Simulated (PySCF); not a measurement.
**G0W0@BLYP/def2-TZVP run of CH3Br (bromomethane)**

Aim: quasiparticle energies of CH3Br (bromomethane). 

Program for the calculation: PySCF 2.14.0.

5 further runs of the same task are left out: 5 set aside as unsound or not needed.

### 1 The molecule

The species is CH3Br (5 atoms), meant as a singlet with charge 0. SMILES: `CBr`. The shape is that of a PBE0-D4/def2-TZVP optimisation.

Bond lengths: C1–Br2 1.933 Å, C1–H3 1.086 Å, C1–H4 1.086 Å, C1–H5 1.086 Å. Angles: Br2–C1–H3 108.0°, Br2–C1–H4 108.0°, Br2–C1–H5 108.0°, H3–C1–H4 110.9°, H3–C1–H5 110.9°, H4–C1–H5 110.9°.

### 2 Quasiparticle levels at G0W0@BLYP/def2-TZVP

input.py

```python
from pyscf import gto, dft, gw

mol = gto.Mole()
mol.atom = '''
C     -0.106300     0.123600     0.088400
Br     1.001100    -1.164400    -0.833200
H      0.516500     0.973700     0.351300
H     -0.506300    -0.354100     0.978000
H     -0.905000     0.421200    -0.584500
'''
mol.basis = 'def2-tzvp'
mol.charge = 0
mol.max_memory = 1860
mol.verbose = 3
mol.build()

myscf = dft.RKS(mol)
myscf.xc = 'blyp'
myscf.grids.level = 7
myscf.conv_tol = 1e-10
myscf.kernel()
if not myscf.converged:
    myscf = myscf.newton().run(myscf.mo_coeff, myscf.mo_occ)

e_final = myscf.e_tot
print(f'total energy: {e_final:.8f} hartree')

nocc = mol.nelec[0]
orbs = list(range(max(0, nocc - 2), min(mol.nao, nocc + 2)))
mygw = gw.GW(myscf, freq_int='ac')
mygw.orbs = orbs
mygw.kernel()
print('orbital   mean field (eV)   quasiparticle (eV)')
for p in orbs:
    print('%4d %12.4f %12.4f' % (p + 1, myscf.mo_energy[p] * 27.211386, mygw.mo_energy[p] * 27.211386))
```

On the command line:

```bash
$ OMP_NUM_THREADS=1 python input.py
```

**Question.** What will come out? Wanted: ground-state or mean-field energy; dipole moment; HOMO energy; LUMO energy; HOMO–LUMO gap; quasiparticle HOMO; quasiparticle LUMO.

**Answer.** As computed:

Level: G0W0@BLYP/def2-TZVP, 10 core orbitals frozen.

| quantity | value |
| --- | --- |
| ground-state or mean-field energy | -2614.08078 Eh |
| dipole moment (BLYP Kohn–Sham density) | 1.84 D |
| HOMO energy (BLYP Kohn–Sham orbitals) | -6.47 eV |
| LUMO energy (BLYP Kohn–Sham orbitals) | -0.89 eV |
| HOMO–LUMO gap (BLYP Kohn–Sham orbitals) | 5.59 eV |
| quasiparticle HOMO | -10.04 eV |
| quasiparticle LUMO | 2.19 eV |

In words: Mulliken charges of the mean-field density run from -0.29 on C1 to +0.14 on H3; they depend strongly on the basis. The measured dipole moment is 1.81 D (NIST CCCBDB); the computed value is 0.03 D (1.5 %) too high.

**Sources of the measured values.**

From NIST CCCBDB, for the gas: dipole moment 1.81 D.

Timing: the PySCF run behind this (5 atoms in its input) took 41 s of wall time on one thread of Intel Xeon at 2.7 GHz. The host was shared with other jobs.
